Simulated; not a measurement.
# HfSnO4: further runs on a relaxed guess, part 3 of 3

The task, for HfSnO4: compute bands, density of states and charges, tighten the relaxation and compute its phonons.

DFT PBE, scalar-relativistic, plane waves, PAW.

### Step 6. Force constants and dispersion

File input.yaml:

```yaml
crystal:
  lattice:
    - [3.4289978912, -3.4548527226, 0.0]
    - [3.4289978912, 3.4548527226, 0.0]
    - [0.0, 0.0, 3.2276981344]
  atoms:
    - { symbol: Hf, position: [0.0, 0.0, 0.0] }
    - { symbol: Sn, position: [0.5, 0.5, 0.5] }
    - { symbol: O, position: [0.194363021, 0.194363021, 0.5] }
    - { symbol: O, position: [0.6943697812, 0.3056302188, 0.0] }
    - { symbol: O, position: [0.3056302188, 0.6943697812, 0.0] }
    - { symbol: O, position: [0.805636979, 0.805636979, 0.5] }
basis:
  ecutwfc: 420
kpoints:
  mp_grid: { grid: [6, 6, 8] }
hamiltonian:
  xc: pbe
scf:
  occupations: { method: fixed }
output:
  eigenvalues: true
phonons:
  method: dfpt
  dielectric: true
  rigid_motions: translations
  eigenvectors: true
  qmesh: [2, 2, 2]
  temperatures: { t_max: 1000, t_step: 100 }
  qpath:
    path:
      - [[0.0, 0.0, 0.0], [-0.5, 0.5, 0.0], [-0.49627219, 0.50372781, 0.0]]
      - [[0.49627219, 0.49627219, 0.0], [0.0, 0.0, 0.0], [0.0, 0.0, 0.5], [0.49627219, 0.49627219, 0.5]]
      - [[-0.49627219, 0.50372781, 0.5], [-0.5, 0.5, 0.5], [-0.5, 0.5, 0.0]]
      - [[0.0, 0.0, 0.0], [0.0, 0.5, 0.0], [0.0, 0.5, 0.5], [0.0, 0.0, 0.5], [-0.5, 0.5, 0.5]]
    npoints: 8
```

Started as:

```bash
$ dft run input.yaml --threads 1 --pin off --max-ram 2560MiB --backend cpu --events-out ev --progress --plain --runs-dir out
```

Standard output:

```text
Warning: phonons: the dynamical matrix that this run interpolates holds no multipole term above the dipole-dipole one, and a site of this crystal is no centre of inversion, so its interpolated transverse optical and acoustic branches and sound speeds can stay off near Gamma, and the density of states and the thermodynamics with them. What a run solves at a wave vector of phonons.qpoints, Gamma apart, where the deck admits one, is free of this, and under fd what a larger phonons.supercell samples
Warning: RAYON_NUM_THREADS=1 ignored (pool sized by the plan → 1); use --threads N
Engine: dft, x86_64-unknown-linux-gnu
Pseudopotentials: kind: paw
Pseudopotential: Hf, paw, valence charge 26, recommended cutoff 420 eV (normal), Hf.paw
Pseudopotential: Sn, paw, valence charge 14, recommended cutoff 420 eV (normal), Sn.paw
Pseudopotential: O, paw, valence charge 6, recommended cutoff 420 eV (normal), O.paw
Functional definition: PBE
  parameter kappa = 0.804
  parameter beta = 0.06672455060314922
  exchange = pbe_x(kappa = kappa, mu = beta*pi^2/3)
  correlation = pbe_c(beta = beta)
Crystal: 6 atoms, lattice volume = 76.475 Å³
Basis set: ecut = 420 eV, 1495 PW (Γ), exchange–correlation on 72×72×48 points (8 copies of the dense FFT grid, shifted against one another)
Bands: 39, of which v1, the nominal top of the filled ones, is band 32 counted from 1 (31 counted from 0)
Symmetry: 8 space group operations
k-points: 148 of 288 (irreducible under 1 space group operation, time reversal used)
Non-local potential: Hf, projectors of the file, l = 0: 3, l = 1: 2, l = 2: 2, l = 3: 3
Non-local potential: Sn, projectors of the file, l = 0: 2, l = 1: 2, l = 2: 2, l = 3: 2
Non-local potential: O, projectors of the file, l = 0: 2, l = 1: 2, l = 2: 1
PAW form: soft (Blöchl's): semilocal exchange-correlation on the pseudo side does not see the compensation charge
PAW one-centre angular grid: Hf, 590 points (default); XC on 64 Gauss nodes
PAW one-centre angular grid: Sn, 590 points (default); XC on 64 Gauss nodes
PAW one-centre angular grid: O, 110 points (default); XC on 64 Gauss nodes
Initial density: superposition of atomic densities (neutral atoms: chi_scale 0, normalization atom), corrected by the library's trained network
Initial wavefunctions: pseudopotential atomic-orbital guess
Functional: x = pbe(κ = 0.804, μ = 0.2195149727645171), c = pbe(β = 0.06672455060314922)
SCF iter   1: F=—  HF=-24020.566406 eV  |F-HF|=—  |Δ(HF+E_count)|=         —  Δρ=3.05e-3  dr2=7.56e-3  ethr=1.77e-3  ⟨swp⟩=4.8  Hψ=19037  notcnv=0  defer=643
preconditioner: auto → Resta (q_TF=auto, 2.649 Å⁻¹)  ε∞=4.3  [insulator: Δε(μ)=2.180 eV  Ē_g=18.381 eV  n_scr=22 (ndim 8)  ℏωp=33.4 eV  f_vac=0.068  ε∞_Penn≈4.3]
SCF iter   2: F=—  HF=-24020.565545 eV  |F-HF|=—  |Δ(HF+E_count)|=   8.61e-4  Δρ=1.55e-3  dr2=1.58e-3  ethr=1.18e-5  ⟨swp⟩=2.0  Hψ=10646  notcnv=0  defer=740
SCF iter   3: F=—  HF=-24020.565442 eV  |F-HF|=—  |Δ(HF+E_count)|=   1.03e-4  Δρ=6.93e-4  dr2=4.18e-4  ethr=2.46e-6  ⟨swp⟩=2.0  Hψ=7407  notcnv=0  defer=740
SCF iter   4: F=—  HF=-24020.565400 eV  |F-HF|=—  |Δ(HF+E_count)|=   4.23e-5  Δρ=1.43e-4  dr2=1.45e-5  ethr=6.53e-7  ⟨swp⟩=2.0  Hψ=7211  notcnv=0  defer=730
SCF iter   5: F=—  HF=-24020.565403 eV  |F-HF|=—  |Δ(HF+E_count)|=   3.73e-6  Δρ=6.95e-5  dr2=3.28e-6  ethr=2.26e-8  ⟨swp⟩=2.0  Hψ=10119  notcnv=0  defer=387
SCF iter   6: F=—  HF=-24020.565402 eV  |F-HF|=—  |Δ(HF+E_count)|=   1.21e-6  Δρ=2.76e-5  dr2=5.03e-7  ethr=5.13e-9  ⟨swp⟩=2.0  Hψ=10121  notcnv=0  defer=387
SCF iter   7: F=—  HF=-24020.565402 eV  |F-HF|=—  |Δ(HF+E_count)|=   1.11e-7  Δρ=9.05e-6  dr2=5.53e-8  ethr=7.87e-10  ⟨swp⟩=2.0  Hψ=8343  notcnv=0  defer=387
SCF iter   8: F=—  HF=-24020.565402 eV  |F-HF|=—  |Δ(HF+E_count)|=   3.92e-8  Δρ=5.85e-6  dr2=1.94e-8  ethr=8.64e-11  ⟨swp⟩=2.0  Hψ=10121  notcnv=0  defer=387
SCF iter   9: F=—  HF=-24020.565402 eV  |F-HF|=—  |Δ(HF+E_count)|=   1.11e-9  Δρ=9.64e-7  dr2=8.73e-10  ethr=3.03e-11  ⟨swp⟩=2.0  Hψ=8714  notcnv=0  defer=387
SCF iter  10: F=—  HF=-24020.565402 eV  |F-HF|=—  |Δ(HF+E_count)|=  4.80e-10  Δρ=3.48e-7  dr2=1.21e-10  ethr=1.36e-12  ⟨swp⟩=2.0  Hψ=10101  notcnv=0  defer=387
SCF iter  11: F=-24020.565402 eV  HF=-24020.565402 eV  |F-HF|=3.64e-12  |Δ(HF+E_count)|=  1.09e-10  Δρ=1.37e-7  dr2=1.49e-11  ethr=1.00e-12  ⟨swp⟩=13.1  Hψ=35010  notcnv=0
SCF 1 converged in 11 iterations: F = -24020.565402 eV  dr2 = 1.49e-11
NSCF: frozen V_eff on 2 k-points
DFPT response loops at Γ: preconditioner auto → Resta (q_TF=auto, 2.649 Å⁻¹)  ε∞=5.3 (no band partly filled); β = 1.00, the filter's whole step (`scf.mixing.beta` (0.50) is not read by the response loops at its default; to damp them type it under 1.00, their step now; it binds the ground state too); Broyden in place of MSR1
── the response to a field inside a basis, on 6×6×8 k-points: an SCF that follows is theirs, and a resumed run solves both again ──
Bands: 33, of which v1, the nominal top of the filled ones, is band 32 counted from 1 (31 counted from 0)
k-points: 48 of 288
Initial density: handed on by an earlier stage of this run
Initial wavefunctions: pseudopotential atomic-orbital guess (no wavefunctions were taken with the density)
Eigensolver: Dense (48 Hₖ)
SCF iter   1: F=—  HF=-24020.515037 eV  |F-HF|=—  |Δ(HF+E_count)|=         —  Δρ=4.69e-4  dr2=3.54e-5  ethr=1.00e-1
preconditioner: auto → Resta (q_TF=auto, 2.649 Å⁻¹)  ε∞=5.5  [insulator: Δε(μ)=2.607 eV  Ē_g=15.762 eV  n_scr=22 (ndim 8)  ℏωp=33.4 eV  f_vac=0.068  ε∞_Penn≈5.5]
SCF iter   2: F=—  HF=-24020.515045 eV  |F-HF|=—  |Δ(HF+E_count)|=   7.47e-6  Δρ=2.09e-4  dr2=1.14e-5  ethr=5.53e-8
SCF iter   3: F=—  HF=-24020.515050 eV  |F-HF|=—  |Δ(HF+E_count)|=   4.82e-6  Δρ=1.07e-4  dr2=2.12e-6  ethr=1.78e-8
SCF iter   4: F=—  HF=-24020.515052 eV  |F-HF|=—  |Δ(HF+E_count)|=   2.09e-6  Δρ=1.58e-5  dr2=8.68e-8  ethr=3.31e-9
SCF iter   5: F=-24020.515052 eV  HF=-24020.515052 eV  |F-HF|=7.66e-9  |Δ(HF+E_count)|=   3.49e-8  Δρ=5.05e-6  dr2=1.99e-8  ethr=1.36e-10
SCF 1 converged in 5 iterations: F = -24020.515052 eV  dr2 = 1.99e-8
DFPT response loops at Γ: preconditioner auto → Resta (q_TF=auto, 2.649 Å⁻¹)  ε∞=4.8 (no band partly filled); β = 1.00, the filter's whole step (`scf.mixing.beta` (0.50) is not read by the response loops at its default; to damp them type it under 1.00, their step now; it binds the ground state too); Broyden in place of MSR1
NSCF: frozen V_eff on 65 k-points
NSCF: frozen V_eff on 200 k-points
DFPT response loops at q = (0, 0, -0.5) (fractional): preconditioner auto → Resta (q_TF=auto, 2.649 Å⁻¹)  ε∞=5.3 (no band partly filled); β = 1.00, the filter's whole step (`scf.mixing.beta` (0.50) is not read by the response loops at its default; to damp them type it under 1.00, their step now; it binds the ground state too); Broyden in place of MSR1
NSCF: frozen V_eff on 200 k-points
DFPT response loops at q = (0, -0.5, 0) (fractional): mixed as the last ones told, above
NSCF: frozen V_eff on 200 k-points
DFPT response loops at q = (0, -0.5, -0.5) (fractional): mixed as the last ones told, above
NSCF: frozen V_eff on 200 k-points
DFPT response loops at q = (-0.5, -0.5, 0) (fractional): mixed as the last ones told, above
NSCF: frozen V_eff on 200 k-points
DFPT response loops at q = (-0.5, -0.5, -0.5) (fractional): mixed as the last ones told, above
SCF converged after 11 iterations
Free energy (F): -24020.565402 eV
Harris-Foulkes:  -24020.565402 eV  (|F-HF|=3.64e-12)
Internal energy: -24020.565402 eV  (E = F + TS)
E sigma→0 (E₀):  -24020.565402 eV
Fermi energy:    10.362647 eV
--- Per-component energies (eV) ---
  E_band       = -177.460670
  E_kinetic    = 1308.688206
  E_local      = -8482.302689  (includes V_loc(G=0)·N_el)
  E_nonlocal   = -1080.015880
  E_hartree    = 3950.971401
  E_xc         = -973.595993
  E_vxc        = -734.413256  (∫ρ·V_xc dr)
  E_paw        = -11707.610017  (= ΣΔE_a)
  E_vpaw       = 908.630332  (= ΣTr[D̂ρ^β])
  E_aug_tail   = 0.009896  (compensation charges beyond the density's cutoff)
  E_ewald      = -7036.710325
  E_smearing   = -0.000000  (= −TS)
  E_closure    = -0.000000  (closes the sum)
  Σ components = -24020.565402   (vs F -24020.565402, Δ=0.00e0)
--- Band table (eV; the first three rows and the last of 148) ---
  k-point 0: bands = ["-50.1514", "-18.9943", "-18.8952", "-18.7123", "-10.2947", "-9.7707", "-9.7414", "-9.6438", "-9.5664", "-7.7678", "-6.1077", "-5.9055", "-5.7225", "-0.0103", "-0.0066", "-0.0018", "0.0280", "0.0317", "0.0407", "0.0581", "3.5532", "6.7742", "6.7745", "6.9404", "6.9541", "7.4227", "8.1317", "8.9383", "9.4235", "9.7421", "9.7619", "10.3626", "12.5248", "14.7637", "16.3680", "16.7073", "16.8661", "19.5484", "20.0195"]
  k-point 1: bands = ["-50.1485", "-18.9729", "-18.8893", "-18.8048", "-10.2380", "-9.8507", "-9.7492", "-9.6415", "-9.5789", "-7.6439", "-5.9970", "-5.9165", "-5.6925", "-0.0058", "-0.0038", "0.0010", "0.0287", "0.0311", "0.0331", "0.0504", "3.6265", "6.4704", "6.5603", "6.9092", "7.3336", "7.6879", "8.1712", "8.3359", "8.8829", "9.6814", "9.7671", "10.2557", "13.1310", "15.2121", "16.2960", "16.6947", "17.4383", "19.1207", "19.7612"]
  k-point 2: bands = ["-50.1417", "-19.0197", "-18.9205", "-18.8749", "-10.1093", "-10.0827", "-9.6875", "-9.6359", "-9.6090", "-7.3348", "-6.2162", "-5.6404", "-5.4754", "-0.0005", "0.0025", "0.0066", "0.0215", "0.0244", "0.0328", "0.0404", "3.7635", "5.8782", "6.3755", "7.2505", "7.2972", "7.5629", "7.8765", "8.2652", "8.3875", "9.4705", "9.6340", "9.9239", "14.3430", "15.9719", "16.2348", "16.3099", "18.7722", "18.8609", "18.9983"]
  k-point 147: bands = ["-50.1319", "-19.3047", "-18.8584", "-18.8471", "-10.3641", "-9.9652", "-9.6521", "-9.6236", "-9.5579", "-6.7493", "-6.5914", "-5.5555", "-4.9227", "-0.0114", "0.0074", "0.0107", "0.0132", "0.0141", "0.0565", "0.0669", "3.3951", "5.0510", "5.1507", "6.8495", "6.9309", "7.3871", "8.9448", "9.1310", "9.3687", "9.4028", "9.5660", "9.9225", "15.3996", "15.4721", "15.5958", "16.6410", "18.1332", "18.5741", "20.7094"]
--- Phonons (Γ-DFPT): 12 representative perturbations + reference, on 148 of 288 k-points (Σ response iterations 48) ---
  k mesh reduced under 1 symmetry operation, with k and −k counted as one. Each operation leaves every solved perturbation unchanged. A smaller set is not considered because the run solves the response to a homogeneous field
  ASR residual: 1.641e-4 → 0.000e0 eV/Å²; symmetrization residual: 1.013e-5 eV/Å²
  ASR residual per site (eV/Å²): 6.16e-5 1.64e-4 8.11e-5 7.09e-5 7.09e-5 8.11e-5
  Γ frequencies (cm⁻¹): 0.00 0.00 0.00 114.27 128.93 210.45 213.56 245.88 258.63 322.07 371.25 403.86 463.94 465.83 486.07 506.77 587.89 732.19
  ε∞ (high-frequency dielectric tensor):
        4.387709     0.000000     0.000000
        0.000000     4.458933     0.000000
        0.000000     0.000000     4.974346
  ε⁰ (static dielectric tensor: ions relaxed, cell fixed):
       16.294948    -0.000000    -0.000000
       -0.000000    19.715633    -0.000000
       -0.000000    -0.000000    20.423607
  ε⁰ − ε∞ (ionic part):
       11.907239    -0.000000    -0.000000
       -0.000000    15.256699    -0.000000
       -0.000000    -0.000000    15.449261
  softest optical mode at Γ: 114.27 cm⁻¹; the repairs (sum rule, projections) moved no ω² at Γ by more than (2.12 cm⁻¹)²
  Born effective charges Z* (e; rows j = field, columns β = displacement):
    site 0:
         4.36069    0.00000    0.00000
         0.00000    5.71487    0.00000
         0.00000    0.00000    6.18897
    site 1:
         4.90789    0.00000    0.00000
         0.00000    3.96448    0.00000
         0.00000    0.00000    4.56861
    site 2:
        -3.30215    0.00000    0.00000
         0.00000   -1.32315    0.00000
         0.00000    0.00000   -3.13669
    site 3:
        -1.33214    0.00000    0.00000
         0.00000   -3.51652    0.00000
         0.00000    0.00000   -2.24210
    site 4:
        -1.33214    0.00000    0.00000
         0.00000   -3.51652    0.00000
         0.00000    0.00000   -2.24210
    site 5:
        -3.30215    0.00000    0.00000
         0.00000   -1.32315    0.00000
         0.00000    0.00000   -3.13669
  Z* charge neutrality: 8.641e-3 e pre-enforcement
  solved inside a basis spanned on kpoints, on 6×6×8 k-points, its susceptibility summed on 8×8×10: ε∞ is read to err by 1.5e-2, Z* by 2.9e-2 e (field_mesh: kpoints solves on kpoints); Z* is corrected for what the basis lacks
  optical modes at Γ without the LO–TO term, one row a degenerate level:
      ω (cm⁻¹)  modes    IR ((D/Å)²/amu)
        114.27      1             0.9724
        128.93      1             0.0000
        210.45      1             6.7582
        213.56      1            15.9883
        245.88      1             4.9594
        258.63      1            11.8023
        322.07      1            48.6455
        371.25      1             0.0000
        403.86      1             0.0000
        463.94      1             2.2630
        465.83      1             0.0000
        486.07      1            27.0411
        506.77      1            25.1446
        587.89      1             0.0000
        732.19      1             0.0000
  optical modes at Γ + LO–TO along q̂ = [1.0000, 0.0000, 0.0000]:
      ω (cm⁻¹)  modes    IR ((D/Å)²/amu)
        114.27      1             0.9724
        128.93      1             0.0000
        213.56      1            15.9883
        225.66      1             0.1235
        245.88      1             4.9594
        322.07      1            48.6455
        340.33      1             3.2938
        371.25      1             0.0000
        403.86      1             0.0000
        463.94      1             2.2630
        465.83      1             0.0000
        486.07      1            27.0411
        587.89      1             0.0000
        692.13      1            40.2879
        732.19      1             0.0000
  optical modes at Γ + LO–TO along q̂ = [0.0000, 1.0000, 0.0000]:
      ω (cm⁻¹)  modes    IR ((D/Å)²/amu)
        114.27      1             0.9724
        128.93      1             0.0000
        210.45      1             6.7582
        237.24      1             0.0601
        258.63      1            11.8023
        322.07      1            48.6455
        326.72      1             3.1157
        371.25      1             0.0000
        403.86      1             0.0000
        463.94      1             2.2630
        465.83      1             0.0000
        506.77      1            25.1446
        587.89      1             0.0000
        692.43      1            44.8132
        732.19      1             0.0000
  optical modes at Γ + LO–TO along q̂ = [0.0000, 0.0000, 1.0000]:
      ω (cm⁻¹)  modes    IR ((D/Å)²/amu)
        119.92      1             0.0568
        128.93      1             0.0000
        210.45      1             6.7582
        213.56      1            15.9883
        245.88      1             4.9594
        258.63      1            11.8023
        371.25      1             0.0000
        403.86      1             0.0000
        455.60      1             0.7395
        465.83      1             0.0000
        486.07      1            27.0411
        506.77      1            25.1446
        587.89      1             0.0000
        633.21      1            51.0846
        732.19      1             0.0000
--- Phonons (arbitrary-q DFPT): 6 irreducible q on the 2×2×2 mesh ---
  q = [0.0000, 0.0000, 0.0000] (star 1, of the zone-centre solve; hermiticity 6.01e-7, symmetrization 3.78e-7): -0.00 0.00 0.00 114.27 128.93 210.45 213.56 245.88 258.63 322.07 371.25 403.86 463.94 465.83 486.07 506.77 587.89 732.19
  q = [0.0000, 0.0000, -0.5000] (star 1, 12 solved perturbations in 780 linear systems a pass and spin channel, the states on 100 of 288 k-point pairs; hermiticity 2.06e-7, symmetrization 6.84e-14): 87.37 130.29 133.37 180.16 236.23 252.17 267.74 272.82 281.54 286.13 405.01 450.30 489.49 503.29 543.64 589.37 612.11 671.24
  q = [0.0000, -0.5000, 0.0000] (star 2, 12 solved perturbations on 100 of 288 k-point pairs; hermiticity 3.06e-7, symmetrization 1.09e-13): 77.70 108.93 129.32 150.02 156.08 186.43 204.44 252.70 328.48 328.59 356.99 408.97 437.07 482.07 494.59 574.01 700.72 729.63
  q = [0.0000, -0.5000, -0.5000] (star 2, 12 solved perturbations on 100 of 288 k-point pairs; hermiticity 2.00e-7, symmetrization 3.21e-14): 82.82 109.60 118.27 145.54 235.36 242.02 268.76 273.66 276.33 291.35 414.13 454.21 484.80 486.36 589.29 595.79 612.47 640.90
  q = [-0.5000, -0.5000, 0.0000] (star 1, 12 solved perturbations in 780 linear systems a pass and spin channel, the states on 100 of 288 k-point pairs; hermiticity 4.19e-7, symmetrization 4.61e-13): 63.12 63.60 80.43 106.28 197.63 200.29 244.07 272.60 317.99 332.52 350.72 407.02 441.65 471.83 485.05 517.10 707.94 722.31
  q = [-0.5000, -0.5000, -0.5000] (star 1, 12 solved perturbations in 780 linear systems a pass and spin channel, the states on 100 of 288 k-point pairs; hermiticity 2.39e-7, symmetrization 2.35e-13): 65.39 108.57 143.26 195.26 213.65 235.98 239.99 245.21 259.22 289.78 438.83 443.00 449.31 509.12 515.12 539.66 624.81 694.22
  sum rule: each row above includes the acoustic sum rule's correction from the zone centre's row sums; it moved no ω² by more than (1.17 cm⁻¹)²
  mesh force constants: q→R imaginary residual 1.35e-17; ASR residual 1.641e-4 → 0.000e0 eV/Å²; symmetrization residual 7.105e-15 eV/Å²
  interpolated dispersion: 93 rows × 18 modes
  density of states and harmonic sums: on the 14×14×20 q-mesh, interpolated from the force constants of a 2×2×2 supercell (with the dipole–dipole term)
  largest difference from the sums on the solved wave vectors: F 4.82e-2 eV, S 8.09e-5 and C_V 3.16e-5 eV/K
  zero-point energy: 0.384544 eV/cell   skipped modes (ω ≤ 0): 5, of them read as no rigid motion or as one in doubt: 2 (1.020e-3 modes/cell left out, lowest -5.43 cm⁻¹)   left out of the sums: 9.92e-5 of the cell's modes: C_V's classical limit lies that fraction below 3 k_B per atom; for a crystal, a wire or a layer, F and S can be off by more, and a phonons.interpolated_qmesh denser along its periods is the remedy for the sampling
```

Wall time 18 min (1 thread of AMD EPYC 9R45 (Zen 5), shared host); peak memory 1.9 GiB.

From phbands.tsv, interpolated from the 2×2×2 mesh, the frequencies at the labelled points (cm⁻¹; i: imaginary):

```
point                                                             frequencies
    Y    63 64 80 106 198 200 244 273 318 332 351 407 442 472 485 517 708 722
   C0    63 64 80 106 198 200 244 273 318 332 351 407 442 472 485 517 708 722
   Σ0    63 64 80 106 198 200 244 273 318 332 351 407 442 472 485 517 708 722
    Z  87 130 133 180 236 252 268 273 282 286 405 450 490 503 544 589 612 671
   A0  65 109 143 195 214 236 240 245 259 290 439 443 449 509 515 540 625 694
   E0  65 109 143 195 214 236 240 245 259 290 439 443 449 509 515 540 625 694
    T  65 109 143 195 214 236 240 245 259 290 439 443 449 509 515 540 625 694
    S  78 109 129 150 156 186 204 253 328 329 357 409 437 482 495 574 701 730
    R  83 110 118 146 235 242 269 274 276 291 414 454 485 486 589 596 612 641
```

Phonon density of states in bins of 40 cm⁻¹:

bin centre (cm⁻¹), share of modes (%) and a bar:
```
        0        0.0 
       40        0.8 ##
       80        7.3 ##################
      120        7.2 ##################
      160        7.6 ###################
      200        7.4 ##################
      240       12.2 ##############################
      280        8.4 #####################
      320        3.8 #########
      360        1.9 #####
      400        3.0 #######
      440       10.1 #########################
      480        8.8 ######################
      520        4.0 ##########
      560        4.0 ##########
      600        3.3 ########
      640        2.9 #######
      680        4.4 ###########
      720        3.0 #######
      760        0.0
```

phthermo.tsv, divided by the number of atoms:

```
T (K)  F_vib (meV)  S (k_B)  C_V (k_B)
    0         64.1     0.00       0.00
  100         62.4     0.59       0.96
  200         53.1     1.56       1.86
  300         35.8     2.42       2.34
  400         11.9     3.12       2.58
  500        -17.7     3.72       2.72
  600        -51.9     4.22       2.80
  700        -90.2     4.65       2.85
  800       -132.0     5.04       2.88
  900       -176.9     5.38       2.91
 1000       -224.6     5.68       2.92
```

### Step 7. Outcome

This closing draws on all 3 parts.

| quantity | value |
| --- | --- |
| gap | 2.16 eV, direct on the path |
| Bader charges | Hf +2.66, Sn +2.46, O -1.29 to -1.27 e |
| highest frequency on the q mesh (Γ without the LO field) | 732 cm⁻¹ |
| zero-point energy | 64.1 meV/atom |
| S and C_V at 300 K | 2.42 and 2.34 k_B/atom |

**Reading.** The gap is 2.16 eV, with the valence top at Γ and the conduction bottom at Γ on the path. Of the projected weight, the top eV of the valence band is O 2p (98 %), and the lowest eV of the conduction band Sn 5s (39 %) and Hf 5d (25 %). Bader charges of up to 2.7 e point to polar bonding. On the 2×2×2 q mesh all modes are real. Between the mesh points the interpolation dips to 6i cm⁻¹, which a finer mesh would have to confirm. The q mesh is coarse, so values between its points are rough. At 300 K the heat capacity has reached 78 % of the Dulong–Petit value. Spin-orbit coupling is left out, which matters for the bands of Hf.
